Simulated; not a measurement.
# TlFeCuSe2: a relaxation

The task: find the equilibrium cell of TlFeCuSe2.

Program: an electronic-structure code. Level of theory: DFT PBE+D3(BJ), scalar-relativistic, plane waves, PAW. These are calculated values, not measurements.

## (1) The system as given

Symmetry: I-4m2, No. 119, tetragonal system. The conventional cell has a = 3.905 Å, b = 3.905 Å, c = 13.829 Å, α = 90.00°, β = 90.00°, γ = 90.00°. Tl (site symmetry -4m2) has 8 Se at 3.44 Å and 4 Tl at 3.91 Å as nearest neighbours. Fe (site symmetry -4m2) has 4 Se at 2.41 Å and 4 Cu at 2.76 Å as nearest neighbours. Cu (site symmetry -4m2) has 4 Se at 2.41 Å and 4 Fe at 2.76 Å as nearest neighbours. Se (site symmetry 2mm) has 2 Fe at 2.41 Å and 2 Cu at 2.41 Å and 4 Tl at 3.44 Å as nearest neighbours.

As a file:

```cif
data_structure
_symmetry_space_group_name_H-M 'P 1'
_symmetry_Int_Tables_number 1
_cell_length_a 7.4457
_cell_length_b 7.4457
_cell_length_c 7.4457
_cell_angle_alpha 149.592
_cell_angle_beta 149.592
_cell_angle_gamma 43.541
_cell_volume 105.46
loop_
_atom_site_label
_atom_site_type_symbol
_atom_site_fract_x
_atom_site_fract_y
_atom_site_fract_z
_atom_site_occupancy
Tl1 Tl 0.00000 0.00000 0.00000 1
Fe1 Fe 0.75000 0.25000 0.50000 1
Cu1 Cu 0.25000 0.75000 0.50000 1
Se1 Se 0.64826 0.64826 0.00000 1
Se2 Se 0.35174 0.35174 0.00000 1
```

The structure comes from the Materials Project (structure only).

## (2) Probe: one point at the start

File input.yaml:

```yaml
crystal:
  lattice:
    - [-1.952703, 1.952703, 6.9147]
    - [1.952703, -1.952703, 6.9147]
    - [1.952703, 1.952703, -6.9147]
  atoms:
    - { symbol: Tl, position: [0.0, 0.0, 0.0] }
    - { symbol: Fe, position: [0.75, 0.25, 0.5], spin: 4.0 }
    - { symbol: Cu, position: [0.25, 0.75, 0.5] }
    - { symbol: Se, position: [0.648259, 0.648259, 0.0] }
    - { symbol: Se, position: [0.351741, 0.351741, 0.0] }
basis:
  ecutwfc: 420
kpoints:
  mp_grid: { grid: [6, 6, 6] }
hamiltonian:
  xc: pbe
  dispersion: d3bj
scf:
  occupations: { method: gaussian, width: 0.1 }
  lower_state_search: "off"
output:
  forces: true
  stress: true
  eigenvalues: true
  populations: true
magnetization:
  spin_polarized: true
```

Run with:

```bash
dft run input.yaml --threads 1 --pin off --max-ram 2560MiB --backend cpu --events-out ev --progress --plain --runs-dir out
```

What it wrote (excerpt; [...] marks lines left out):

```text
Warning: RAYON_NUM_THREADS=1 ignored (pool sized by the plan → 1); use --threads N
[...]
Pseudopotentials: kind: paw
Pseudopotential: Tl, paw, valence charge 13, recommended cutoff 420 eV (normal), Tl.paw
Pseudopotential: Fe, paw, valence charge 16, recommended cutoff 420 eV (normal), Fe.paw
Pseudopotential: Cu, paw, valence charge 19, recommended cutoff 420 eV (normal), Cu.paw
Pseudopotential: Se, paw, valence charge 16, recommended cutoff 420 eV (normal), Se.paw
Functional definition: PBE
[...]
Crystal: 5 atoms, lattice volume = 105.464 Å³
Basis set: ecut = 420 eV, 2083 PW (Γ), FFT grids on a1+a3, a2+a3, a3, exchange–correlation on 54×54×100 points (8 copies of the dense FFT grid, shifted against one another)
Bands: 51, of which v1, the nominal top of the filled ones, is band 40 counted from 1 (39 counted from 0)
Symmetry: 8 space group operations
[...]
WARN: dispersion: an atom stands within reach of a switch of its C6 between two reference coordination numbers of its element: through that C6 alone, e_disp changes by 0.025 eV or more while the distances to its neighbours run over a stretch of 0.05 Å that contains this geometry (sites [...]
E sigma→0 (E₀):  -33490.723033 eV
Entropy (-TS):   -0.015198 eV (-3.040 meV/atom)
Fermi energy:    10.966300 eV
[...]
--- Forces (eV/Å), atoms counted from 1 ---
  atom   1  Tl    -0.00000000     0.00000000     0.00000000
  atom   2  Fe     0.00000000    -0.00000000     0.00000000
  atom   3  Cu    -0.00000000     0.00000000     0.00000000
  atom   4  Se     0.00000000    -0.00000000    -0.73152643
  atom   5  Se    -0.00000000     0.00000000     0.73152643
[...]
--- Stress (GPa, compression-positive) ---
        1.411382       0.000000      -0.000000
        0.000000       1.411382      -0.000000
       -0.000000       0.000000       2.653904
  P = ⅓ Tr σ = 1.8256 GPa (18.256 kbar)
--- Band table (eV; the first three rows and the last of 60) ---
[...]
--- Löwdin populations: 5 sites ---
  site symbol       q [e]    m [muB]
     0     Tl     12.9165     0.0374
     1     Fe     15.3806     2.8455
     2     Cu     18.3834     0.1051
     3     Se     16.4387     0.2521
     4     Se     16.4387     0.2521
  spilling = 0.005526 (of n_electrons = 80.000000)
```

It took 25 s on 1 thread of Intel Xeon 6975P-C (Granite Rapids), shared host; peak memory 0.58 GiB.

Per atom:

| atom | moment in the atom's sphere (μB) | Löwdin electrons |
| --- | --- | --- |
| Tl1 | 0.03 | 12.92 |
| Fe2 | 2.77 | 15.38 |
| Cu3 | 0.14 | 18.38 |
| Se4 | 0.10 | 16.44 |
| Se5 | 0.10 | 16.44 |

The Löwdin counts miss 0.44 of the 80 electrons, which the atomic orbitals do not span, so they are no charges.

Read-out: pressure 1.8 GPa, largest force 0.73 eV/Å, gap on this mesh none (metal). Stress or forces are large, so a loose relaxation on a coarse mesh comes first.

## (3) Rough relaxation on the coarse mesh

File input.yaml:

```yaml
crystal:
  lattice:
    - [-1.952703, 1.952703, 6.9147]
    - [1.952703, -1.952703, 6.9147]
    - [1.952703, 1.952703, -6.9147]
  atoms:
    - { symbol: Tl, position: [0.0, 0.0, 0.0] }
    - { symbol: Fe, position: [0.75, 0.25, 0.5], spin: 3.05 }
    - { symbol: Cu, position: [0.25, 0.75, 0.5], spin: 0.16 }
    - { symbol: Se, position: [0.648259, 0.648259, 0.0] }
    - { symbol: Se, position: [0.351741, 0.351741, 0.0] }
basis:
  ecutwfc: 420
kpoints:
  mp_grid: { grid: [8, 8, 8] }
hamiltonian:
  xc: pbe
  dispersion: d3bj
scf:
  occupations: { method: gaussian, width: 0.1 }
output:
  forces: true
  stress: true
  eigenvalues: true
  populations: true
magnetization:
  spin_polarized: true
relax:
  adjacent_minimum: "off"
  f_tol: 0.05
  max_steps: 80
  cell: { stress_tol: 0.5 }
```

Run with:

```bash
dft run input.yaml --threads 1 --pin off --max-ram 2560MiB --backend cpu --events-out ev --progress --plain --runs-dir out
```

What it wrote:

```text
Warning: RAYON_NUM_THREADS=1 ignored (pool sized by the plan → 1); use --threads N
basis.fft_grid_basis auto: the FFT boxes are laid along the combinations [[1, 0, 1], [0, 1, 1], [0, 0, 1]] of the cell's own vectors, 3.905, 3.905 and 7.446 Å long. The dense box has 27×27×50 points. Along the cell's own vectors, as sized, it would have 50×50×50, 3.43 times as many. Of the 8 symmetry operations that the crystal satisfies within crystal.symmetry.tolerance (time reversal apart; of a slab, those that keep its plane) the dense box along the cell's own vectors carries 8, and the one as laid loses 6 of those. basis.fft_grid_basis: typed keeps the cell's own vectors: state it where this run's energies or levels are differenced outside the engine with another run's, or held beside a run that keeps those vectors.
Engine: dft, x86_64-unknown-linux-gnu
[... 6 set-up lines as earlier in the session ...]
  parameter kappa = 0.804
  parameter beta = 0.06672455060314922
  exchange = pbe_x(kappa = kappa, mu = beta*pi^2/3)
  correlation = pbe_c(beta = beta)
Crystal: 5 atoms, lattice volume = 105.464 Å³
Basis set: ecut = 420 eV, 2083 PW (Γ), FFT grids on a1+a3, a2+a3, a3, exchange–correlation on 54×54×100 points (8 copies of the dense FFT grid, shifted against one another)
Bands: 50, of which v1, the nominal top of the filled ones, is band 40 counted from 1 (39 counted from 0)
[... 1 set-up line as earlier in the session ...]
Space group: I-4m2 (ITA 119), of the structure as read, at distance tolerance 4.7e-5 Å
Magnetic group: BNS 119.315 (UNI 975), of the structure as read, at distance tolerance 4.7e-5 Å
k-points: 59 of 512 (time reversal used)
Non-local potential: Tl, projectors of the file, l = 0: 2, l = 1: 2, l = 2: 2, l = 3: 1
Non-local potential: Fe, projectors of the file, l = 0: 3, l = 1: 2, l = 2: 3, l = 3: 1
Non-local potential: Cu, projectors of the file, l = 0: 3, l = 1: 2, l = 2: 3, l = 3: 1
Non-local potential: Se, projectors of the file, l = 0: 2, l = 1: 2, l = 2: 3, l = 3: 1
PAW form: soft (Blöchl's): semilocal exchange-correlation on the pseudo side does not see the compensation charge
PAW one-centre angular grid: Tl, 590 points (default); XC on 64 Gauss nodes
PAW one-centre angular grid: Fe, 590 points (default); XC on 64 Gauss nodes
PAW one-centre angular grid: Cu, 590 points (default); XC on 64 Gauss nodes
PAW one-centre angular grid: Se, 590 points (default); XC on 64 Gauss nodes
Initial density: superposition of atomic densities (chi_scale 0.1, normalization cell, long waves kept (reshape's long-wave potential 0.18 eV rms))
Starting moments: Σ|m| = 3.21 μB on 2 of 5 sites
Initial wavefunctions: pseudopotential atomic-orbital guess
Functional: x = pbe(κ = 0.804, μ = 0.2195149727645171), c = pbe(β = 0.06672455060314922)
SCF iter   1: F=—  HF=-33490.568115 eV  |F-HF|=—  |Δ(HF+E_count)|=         —  Δρ=4.82e-2 (↑3.91e-2 ↓4.82e-2)  dr2=8.31e0  dr2_m=1.18e-1  M=3.282 μB ∫|m|=3.329 μB  β_m=0.30  ethr=3.10e-3  ⟨swp⟩=6.4  Hψ=20229  notcnv=0  defer=16
Mixer restart at iter 1: flushing history
preconditioner: auto → Kerker (q_TF=auto, 2.605 Å⁻¹)  [metal: Δε(μ)=0.039 eV  Ē_g=10.288 eV  σ=0.100 eV  W_gap=0.21  n_scr=32 (ndim 8)  ℏωp=24.0 eV  f_vac=0.000  D(μ)=3.52/eV (n_scr^D=32)]
spin=Collinear: Kerker preconditioning applied to the charge; magnetization (m = ρ↑ − ρ↓) channel mixes plain (no charge-response kernel on spin).
SCF iter   2: F=—  HF=-33490.881909 eV  |F-HF|=—  |Δ(HF+E_count)|=   3.14e-1  Δρ=1.97e-2 (↑1.97e-2 ↓1.74e-2)  dr2=1.48e0  dr2_m=4.68e-2  M=3.407 μB ∫|m|=3.436 μB  β_m=0.31  ethr=3.10e-3  ⟨swp⟩=2.6  Hψ=9280  notcnv=0  defer=434
SCF iter   3: F=—  HF=-33490.766566 eV  |F-HF|=—  |Δ(HF+E_count)|=   1.15e-1  Δρ=1.82e-2 (↑1.17e-2 ↓1.82e-2)  dr2=1.33e0  dr2_m=3.35e-2  M=3.402 μB ∫|m|=3.441 μB  β_m=0.40  ethr=1.85e-3  ⟨swp⟩=2.2  Hψ=8582  notcnv=0  defer=411
SCF iter   4: F=—  HF=-33490.759111 eV  |F-HF|=—  |Δ(HF+E_count)|=   7.46e-3  Δρ=6.22e-3 (↑4.36e-3 ↓6.22e-3)  dr2=1.55e-1  dr2_m=8.00e-3  M=3.451 μB ∫|m|=3.510 μB  β_m=0.52  ethr=1.66e-3  ⟨swp⟩=2.3  Hψ=9139  notcnv=0  defer=411
SCF iter   5: F=—  HF=-33490.717206 eV  |F-HF|=—  |Δ(HF+E_count)|=         —  Δρ=5.09e-3 (↑5.09e-3 ↓3.58e-3)  dr2=3.68e-2  dr2_m=3.37e-3  M=3.458 μB ∫|m|=3.526 μB  β_m=0.52  ethr=1.94e-4  ⟨swp⟩=2.5  Hψ=9415  notcnv=0  defer=421
Mixer restart at iter 5: flushing history
SCF iter   6: F=—  HF=-33490.726478 eV  |F-HF|=—  |Δ(HF+E_count)|=   9.27e-3  Δρ=1.36e-3 (↑1.28e-3 ↓1.36e-3)  dr2=8.86e-3  dr2_m=1.51e-4  M=3.475 μB ∫|m|=3.543 μB  β_m=0.60  ethr=4.60e-5  ⟨swp⟩=2.0  Hψ=10746  notcnv=0  defer=421
SCF iter   7: F=—  HF=-33490.728762 eV  |F-HF|=—  |Δ(HF+E_count)|=   2.28e-3  Δρ=3.81e-3 (↑2.33e-3 ↓3.81e-3)  dr2=2.46e-2  dr2_m=1.41e-3  M=3.511 μB ∫|m|=3.578 μB  β_m=0.62  ethr=1.11e-5  ⟨swp⟩=2.0  Hψ=10694  notcnv=0  defer=421
SCF iter   8: F=—  HF=-33490.729893 eV  |F-HF|=—  |Δ(HF+E_count)|=   1.13e-3  Δρ=1.79e-3 (↑6.38e-4 ↓1.79e-3)  dr2=4.05e-3  dr2_m=1.04e-3  M=3.523 μB ∫|m|=3.591 μB  β_m=0.81  ethr=1.11e-5  ⟨swp⟩=2.0  Hψ=11498  notcnv=0  defer=421
SCF iter   9: F=—  HF=-33490.731483 eV  |F-HF|=—  |Δ(HF+E_count)|=   1.59e-3  Δρ=1.63e-3 (↑1.63e-3 ↓1.32e-3)  dr2=3.94e-3  dr2_m=7.42e-4  M=3.539 μB ∫|m|=3.607 μB  β_m=0.78  ethr=5.06e-6  ⟨swp⟩=2.0  Hψ=11185  notcnv=0  defer=423
SCF iter  10: F=—  HF=-33490.730389 eV  |F-HF|=—  |Δ(HF+E_count)|=   1.09e-3  Δρ=4.31e-4 (↑2.43e-4 ↓4.31e-4)  dr2=5.36e-4  dr2_m=1.63e-5  M=3.537 μB ∫|m|=3.605 μB  β_m=0.89  ethr=4.92e-6  ⟨swp⟩=2.0  Hψ=10615  notcnv=0  defer=422
SCF iter  11: F=—  HF=-33490.730355 eV  |F-HF|=—  |Δ(HF+E_count)|=   3.39e-5  Δρ=1.67e-4 (↑7.07e-5 ↓1.67e-4)  dr2=4.93e-5  dr2_m=8.98e-6  M=3.537 μB ∫|m|=3.606 μB  β_m=0.95  ethr=6.70e-7  ⟨swp⟩=2.1  Hψ=6929  notcnv=0  defer=422
SCF iter  12: F=—  HF=-33490.730364 eV  |F-HF|=—  |Δ(HF+E_count)|=   9.10e-6  Δρ=3.64e-5 (↑3.64e-5 ↓3.35e-5)  dr2=6.23e-6  dr2_m=5.95e-7  M=3.537 μB ∫|m|=3.606 μB  β_m=0.89  ethr=6.16e-8  ⟨swp⟩=2.0  Hψ=9679  notcnv=0  defer=422
SCF iter  13: F=—  HF=-33490.730363 eV  |F-HF|=—  |Δ(HF+E_count)|=   7.14e-7  Δρ=3.46e-5 (↑3.46e-5 ↓2.82e-5)  dr2=3.79e-6  dr2_m=1.26e-7  M=3.537 μB ∫|m|=3.605 μB  β_m=0.90  ethr=7.78e-9  ⟨swp⟩=2.0  Hψ=9679  notcnv=0  defer=422
SCF iter  14: F=—  HF=-33490.730363 eV  |F-HF|=—  |Δ(HF+E_count)|=   5.48e-7  Δρ=2.55e-5 (↑1.40e-5 ↓2.55e-5)  dr2=1.30e-6  dr2_m=9.63e-8  M=3.536 μB ∫|m|=3.605 μB  β_m=0.94  ethr=4.74e-9  ⟨swp⟩=2.0  Hψ=9268  notcnv=0  defer=422
SCF iter  15: F=—  HF=-33490.730363 eV  |F-HF|=—  |Δ(HF+E_count)|=   3.95e-8  Δρ=1.24e-5 (↑4.40e-6 ↓1.24e-5)  dr2=2.26e-7  dr2_m=3.39e-8  M=3.537 μB ∫|m|=3.605 μB  β_m=0.97  ethr=1.63e-9  ⟨swp⟩=2.0  Hψ=7178  notcnv=0  defer=422
SCF iter  16: F=—  HF=-33490.730363 eV  |F-HF|=—  |Δ(HF+E_count)|=   4.82e-8  Δρ=4.31e-6 (↑3.97e-6 ↓4.31e-6)  dr2=6.59e-8  dr2_m=2.30e-10  M=3.537 μB ∫|m|=3.605 μB  β_m=0.94  ethr=2.83e-10  ⟨swp⟩=2.0  Hψ=10136  notcnv=0  defer=422
SCF iter  17: F=-33490.730363 eV  HF=-33490.730363 eV  |F-HF|=6.88e-9  |Δ(HF+E_count)|=   7.81e-9  Δρ=1.78e-6 (↑1.78e-6 ↓1.49e-6)  dr2=1.26e-8  dr2_m=4.45e-10  M=3.537 μB ∫|m|=3.605 μB  ethr=8.24e-11  ⟨swp⟩=8.1  Hψ=26714  notcnv=0
WARN: dispersion: an atom stands within reach of a switch of its C6 between two reference coordination numbers of its element: through that C6 alone, e_disp changes by 0.025 eV or more while the distances to its neighbours run over a stretch of 0.05 Å that contains this geometry (sites counted from 0 in the run's list of atoms or, in a supercell that it derives, in that cell's: here a list of 5) — site 0 (Tl): coordination number 2.833 (about 2.38 to 3.28 with every neighbour 0.05 Å farther or nearer), switch near 2.436 between the references 2.942 (weight 0.96) and 1.930 (weight 0.04), e_disp changing by some 0.06 eV. This is how the published method behaves, and the energy and the forces stay consistent. Where you compare this geometry's total energy with another's, compare their components.e_disp too, and, where the geometries are yours to choose, keep both on one side of the switch, which a site's coordination number tells: a relaxation that ends in reach of it can search the other side under relax.adjacent_minimum: search, except where no move that the cell, the constraints and the symmetry allow carries the atom there
SCF 1 converged in 17 iterations: F = -33490.730363 eV  dr2 = 1.26e-8
relax step   1: F+E_penalty+E_count = -33490.73036261 eV  Δ(F+E_penalty+E_count) = +0.000e0 eV  max|allowed force component| = 7.504e-1 eV/Å  Δτ_max = 0.0000 Å  P = +1.893 GPa  Ω = 105.464 Å³  (17 SCF iters, dr2 threshold 1.00e-7 eV, accepted)
[... 20 lines left out ...]
relax step   2: F+E_penalty+E_count = -33490.78847266 eV  Δ(F+E_penalty+E_count) = -5.811e-2 eV  max|allowed force component| = 3.610e-1 eV/Å  Δτ_max = 0.0534 Å  P = +0.617 GPa  Ω = 104.894 Å³  energy of the carried Pulay correction = +1.601e-4 eV  (11 SCF iters, dr2 threshold 5.00e-7 eV, accepted)
[... 18 lines left out ...]
relax step   3: F+E_penalty+E_count = -33490.80255878 eV  Δ(F+E_penalty+E_count) = -1.409e-2 eV  max|allowed force component| = 1.170e-1 eV/Å  Δτ_max = 0.0698 Å  P = +0.315 GPa  Ω = 102.653 Å³  energy of the carried Pulay correction = +7.977e-4 eV  (12 SCF iters, dr2 threshold 5.00e-7 eV, accepted)
[... 15 lines left out ...]
relax step   4: F+E_penalty+E_count = -33490.80638008 eV  Δ(F+E_penalty+E_count) = -3.821e-3 eV  max|allowed force component| = 1.113e-2 eV/Å  Δτ_max = 0.0246 Å  P = +0.062 GPa  Ω = 103.996 Å³  energy of the carried Pulay correction = +4.139e-4 eV  (10 SCF iters, dr2 threshold 5.00e-7 eV, accepted)
[... 13 lines left out ...]
relax step   5: F+E_penalty+E_count = -33490.80594622 eV  Δ(F+E_penalty+E_count) = +4.339e-4 eV  max|allowed force component| = 1.110e-2 eV/Å  Δτ_max = 0.0000 Å  P = +0.063 GPa  Ω = 103.996 Å³  stress off target by 1.66e-1 GPa  SCF on the basis re-selected at this cell (its energy is not comparable with the rows above)  (8 SCF iters)
basis re-selected at this cell: Δ(F+E_penalty+E_count) = +4.339e-4 eV, ΔP = +0.001 GPa vs the last step (what re-selecting the basis moved, of the pressure what is left beyond the Pulay correction that the steps carried, after the strain that the cell walked since its last selection, with what the two solves' SCF thresholds leave and, on support functions, any second-order correction that the steps lacked; it is no measure of the basis error at this ecutwfc). This SCF's stress stands 1.66e-1 GPa from its target on what of the cell is left free (relax.cell.stress_tol is 5.00e-1 GPa) and its largest allowed force component is 1.11e-2 eV/Å (relax.f_tol is 5.00e-2 eV/Å): within both
SCF converged after 8 iterations
Magnetization: 3.7119 μB (41.8560 up, 38.1440 down)
Absolute magnetization: 3.7863 μB (∫|ρ↑−ρ↓|, with the PAW one-centre terms)
Spin contamination: 0.0862 ħ² per cell (⟨S²⟩ above its minimum at these occupations)
Per-site moments (μB) at R_I (Å): [(0.032825620030194035, 1.3885147717384305), (2.947560801070992, 1.0131023585833614), (0.15218084215140823, 1.0131023585833614), (0.11919650115352486, 1.0131023585833618), (0.11919650115352465, 1.0131023585833614)]
Free energy (F): -33490.805946 eV
Harris-Foulkes:  -33490.805946 eV  (|F-HF|=3.30e-9)
Internal energy: -33490.787522 eV  (E = F + TS)
E sigma→0 (E₀):  -33490.796734 eV
Entropy (-TS):   -0.018424 eV (-3.685 meV/atom)
Fermi energy:    11.065343 eV
--- Per-component energies (eV) ---
  E_band       = -1485.395717
  E_kinetic    = 1216.943394
  E_local      = -15632.200402  (includes V_loc(G=0)·N_el)
  E_nonlocal   = -251.753680
  E_hartree    = 7191.160386
  E_xc         = -645.341102
  E_vxc        = -603.952378  (∫ρ·V_xc dr)
  E_paw        = -17022.610927  (= ΣΔE_a)
  E_vpaw       = -596.756076  (= ΣTr[D̂ρ^β])
  E_aug_tail   = 0.000150  (compensation charges beyond the density's cutoff)
  E_ewald      = -8345.176501
  E_disp       = -1.808841  (pairwise vdW)
  E_smearing   = -0.018424  (= −TS)
  E_closure    = -0.000000  (closes the sum)
  Σ components = -33490.805946   (vs F -33490.805946, Δ=0.00e0)
--- Forces (eV/Å), atoms counted from 1 ---
  atom   1  Tl    -0.00000000     0.00000000     0.00000000
  atom   2  Fe     0.00000000    -0.00000000     0.00000000
  atom   3  Cu    -0.00000000     0.00000000     0.00000000
  atom   4  Se     0.00000000     0.00000000    -0.01110228
  atom   5  Se    -0.00000000    -0.00000000     0.01110228
  max |Σ_I F_I| component: 1.39e-17 eV/Å
--- Stress (GPa, compression-positive) ---
        0.011560       0.000000       0.000000
        0.000000       0.011560      -0.000000
        0.000000       0.000000       0.166227
  P = ⅓ Tr σ = 0.0631 GPa (0.631 kbar)
--- Band table (eV; the first three rows and the last of 118) ---
  k-point 0 ↑: bands = ["-101.7652", "-77.8378", "-59.1783", "-59.1783", "-59.0899", "-44.0629", "-44.0629", "-43.5916", "-37.0120", "-37.0117", "-37.0109", "-37.0109", "-36.9935", "-36.9934", "-36.9847", "-36.9847", "-36.9792", "-36.9788", "-3.4182", "-2.5674", "-0.5990", "-0.4945", "-0.4100", "-0.4100", "-0.3775", "3.4480", "5.8829", "6.4426", "6.4426", "6.6004", "7.0167", "7.4825", "7.4825", "8.3205", "8.6879", "8.7842", "9.1672", "9.2607", "9.2607", "10.3052", "10.8282", "10.8282", "12.6646", "14.7915", "15.3068", "15.7070", "16.3427", "16.3427", "17.3348", "17.3348"]
[... 3 lines left out ...]
--- Relaxed structure (4 steps of the walk, 4 accepted, 1 SCFs on fresh bases) ---
  F+E_penalty+E_count = -33490.80594622 eV   max|allowed force component| = 1.110e-2 eV/Å   (the final SCF, on the basis selected at the relaxed cell)
  cell:  # Å, volume = 103.9962 Å³
    - [-1.9327380128104203, 1.9327380128104203, 6.960033187173239]
    - [1.9327380128104203, -1.9327380128104203, 6.960033187173239]
    - [1.9327380128104203, 1.9327380128104203, -6.960033187173239]
  atoms:
    - { symbol: Tl, position: [2.0069978173766694e-19, 2.006997817376667e-19, -2.4410658519797473e-34] }
    - { symbol: Fe, position: [0.75, 0.24999999999999997, 0.49999999999999994] }
    - { symbol: Cu, position: [0.24999999999999997, 0.75, 0.49999999999999994] }
    - { symbol: Se, position: [0.641134374845839, 0.641134374845839, -6.769122864447346e-34] }
    - { symbol: Se, position: [0.3588656251541609, 0.3588656251541609, 1.1479306410203311e-34] }
--- Löwdin populations: 5 sites ---
  site symbol       q [e]    m [muB]
     0     Tl     12.9343     0.0420
     1     Fe     15.3358     3.0089
     2     Cu     18.4092     0.1145
     3     Se     16.4413     0.2747
     4     Se     16.4413     0.2747
  spilling = 0.005476 (of n_electrons = 80.000000)
```

Run time: 3.6 min. Hardware: 1 thread of Intel Xeon 6975P-C (Granite Rapids), shared host; peak memory 0.79 GiB.

Relaxation path:

```
step  energy from step 1 (eV/cell)  largest force component (eV/Å)  pressure (GPa)  volume (Å³)
   1                        0.0000                          0.7504            1.89       105.46
   2                       -0.0581                          0.3610            0.62       104.89
   3                       -0.0722                          0.1170            0.31       102.65
   4                       -0.0760                          0.0111            0.06       104.00
   5                       -0.0756                          0.0111            0.06       104.00
```

Step 1 is the start. Step 5 repeats the geometry before it on a plane-wave basis chosen anew for that cell, so its energy need not be comparable with the rows above.

Lengths and angles in the start's conventional setting:

|  | before | after | change |
| --- | --- | --- | --- |
| a (Å) | 3.905 | 3.865 | -1.0 % |
| b (Å) | 3.905 | 3.865 | -1.0 % |
| c (Å) | 13.829 | 13.920 | +0.7 % |
| volume (Å³/atom) | 21.09 | 20.80 | -1.4 % |
| shortest distance (Å) | 2.407 | 2.456 | +2.0 % |
| space group (0.01 Å) | I-4m2 | I-4m2 | same |

The run keeps the 8 symmetry operations of the start, so it could not have lowered the symmetry.

Site by site:

| atom | moment in the atom's sphere (μB) | Löwdin electrons |
| --- | --- | --- |
| Tl1 | 0.03 | 12.93 |
| Fe2 | 2.95 | 15.34 |
| Cu3 | 0.15 | 18.41 |
| Se4 | 0.12 | 16.44 |
| Se5 | 0.12 | 16.44 |

The Löwdin counts miss 0.44 of the 80 electrons, which the atomic orbitals do not span, so they are no charges.

[end of part 1 of 2]
